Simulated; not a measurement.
**SiGeHF (singlet): inputs that go wrong at distance Ge2–Si3 = 6.237 Å**

3 inputs are run for SiGeHF (singlet) as typed; the log has to tell whether the result can be used and what must change.

The runs use an electronic-structure code, Gaussian basis; the settings change from run to run.

50 further runs of the same task are left out: 2 for a mislabelled method, 1 for a known fault of the program, 44 that didn't finish, 3 set aside as unsound or not needed.

### Step 1. The geometry

The geometry derives from a PBE0/def2-TZVP stationary point (not a proven minimum). One bond is set to the value named and the two fragments are kept rigid. No spin-orbit coupling is included. 

4 atoms, charge 0, spin multiplicity 1.

Atoms are counted from 1 here; the program's logs count them from 0.

Bond lengths: F1–Si3 1.604 Å, Si3–H4 1.490 Å. Angles: F1–Si3–H4 107.5°.

### Step 2. Input 1

Contents of in.yaml:

```yaml
crystal:
  periodic: [false, false, false]
  atoms:
    - {symbol: F, position_ang: [0.000000, -0.034287, -4.688966]}
    - {symbol: Ge, position_ang: [0.000000, -0.408443, 2.619203]}
    - {symbol: Si, position_ang: [0.000000, 0.994439, -3.457975]}
    - {symbol: H, position_ang: [0.000000, 2.372542, -4.025106]}
basis:
  gaussian: {orbitals: STO-3G, point_charges: [{charge: 1.00, position_ang: [4.333, 0.411, -0.824]}]}
correlation: {active_space: {window: {electrons: 6, orbitals: 2}}}
```

Launch:

```sh
$ dft run in.yaml --threads 1 --pin off --events-out ev --progress --plain --max-ram 2393MiB
```

The log of the run:

```text
Functional definition: HF
  name "HF"
  cite "Fock, Z. Phys. 61, 126 (1930) doi:10.1007/BF01340294"
  parent pbe
  exchange = exact_x
  correlation = 0
343 factors; integrals over basis functions are off by at most 2.2e-5 eV
mean field evaluation 1: about -66278.0459 eV, gradient 1.5e1 eV
mean field evaluation 2: about -66278.0738 eV, gradient 1.5e1 eV
mean field evaluation 4: about -66279.3155 eV, gradient 9.2e-1 eV
mean field evaluation 8: about -66279.3223 eV, gradient 1.5e-2 eV
mean field evaluation 16: about -66279.2514 eV, gradient 1.5e-1 eV
mean field evaluation 32: about -66279.1761 eV, gradient 8.7e-3 eV
mean field -66279.32235171 eV, -2435.7201706872 hartree, gradient 2.6e-6 eV, S^2 0.000000; 8 other end points of the search recorded, 0 dependent functions left out
reference -66279.32235171 eV, -2435.7201706872 hartree; 28, 28 occupied and 5, 5 virtual orbitals, 343 factors
Error: 6 electrons in 2 orbitals form no window around the highest filled level of the reference
```

Wall time 0.54 s (1 thread of Arm Neoverse V1, shared host).

**Diagnosis.** The run stopped with an error. The active window can't be built from these electrons and orbitals. Fix: choose counts that fit the spin, the electrons and the basis.

### Step 3. Input 2

Contents of in.yaml:

```yaml
crystal:
  periodic: [false, false, false]
  atoms:
    - {symbol: F, position_ang: [0.000000, -0.034287, -4.688966]}
    - {symbol: Ge, position_ang: [0.000000, -0.408443, 2.619203]}
    - {symbol: Si, position_ang: [0.000000, 0.994439, -3.457975]}
    - {symbol: H, position_ang: [0.000000, 2.372542, -4.025106]}
basis:
  gaussian: {orbitals: 6-31G}
correlation: {active_space: {window: {electrons: 2, orbitals: 2}}}
accuracy: high
magnetization: {spin_polarized: true, initial_magnetization: 0}
```

Launched as before.

The log of the run:

```text
Error: invalid value for `correlation.active_space`: it starts from restricted Hartree–Fock orbitals; set hamiltonian.xc: hf without magnetization.spin_polarized
```

Run time: 0.03 s. Hardware: 1 thread of Arm Neoverse V1, shared host.

Diagnosis: The run was refused. An active space is asked on unrestricted orbitals. Fix: drop spin_polarized: true.

### Step 4. Input 3

Contents of in.yaml:

```yaml
crystal:
  periodic: [false, false, false]
  atoms:
    - {symbol: F, position_ang: [0.000000, -0.034287, -4.688966]}
    - {symbol: Ge, position_ang: [0.000000, -0.408443, 2.619203]}
    - {symbol: Si, position_ang: [0.000000, 0.994439, -3.457975]}
    - {symbol: H, position_ang: [0.000000, 2.372542, -4.025106]}
basis:
  gaussian: {orbitals: "6-31G*"}
magnetization: {spin_polarized: false}
correlation: {method: afqmc, electrons: outside_noble_gas}
accuracy: high
```

Same command.

The log of the run:

```text
Error: YAML parse error: error: line 11 column 23: unknown variant `afqmc`, expected one of mp2, rpa, ccsd, ccsd_t, bccd, bccd_t, ccsdt, ccsdt_q, ccsdt_q_b, ccsdtq, fci, sc_nevpt2, fic_nevpt4_sd, fic_mrcisd_q, fic_mrcisd_q_relaxed
  --> <input>:11:23
   |
 9 |   gaussian: {orbitals: "6-31G*"}
10 | magnetization: {spin_polarized: false}
11 | correlation: {method: afqmc, electrons: outside_noble_gas}
   |                       ^ unknown variant `afqmc`, expected one of mp2, rpa, ccsd, ccsd_t, bccd, bccd_t, ccsdt, ccsdt_q, ccsdt_q_b, ccsdtq, fci, sc_nevpt2, fic_nevpt4_sd, fic_mrcisd_q, fic_mrcisd_q_relaxed
12 | accuracy: high
   |
```

It took 0.03 s on 1 thread of Arm Neoverse V1, shared host.

What is wrong: The run was refused. The method's name isn't one that the program knows. Fix: name one from the list in the message.

### Step 5. How the runs ended

| input | level | ended | cause | time |
| --- | --- | --- | --- | --- |
| 1 | CASSCF(6,2)/STO-3G | stopped by an error | the active window can't be built from these electrons and orbitals | 0.54 s |
| 2 | CASSCF(2,2)/6-31G | refused | an active space is asked on unrestricted orbitals | 0.03 s |
| 3 | 'afqmc'/6-31G* | refused | the method's name isn't one that the program knows | 0.03 s |

1 stopped by an error, 2 refused.
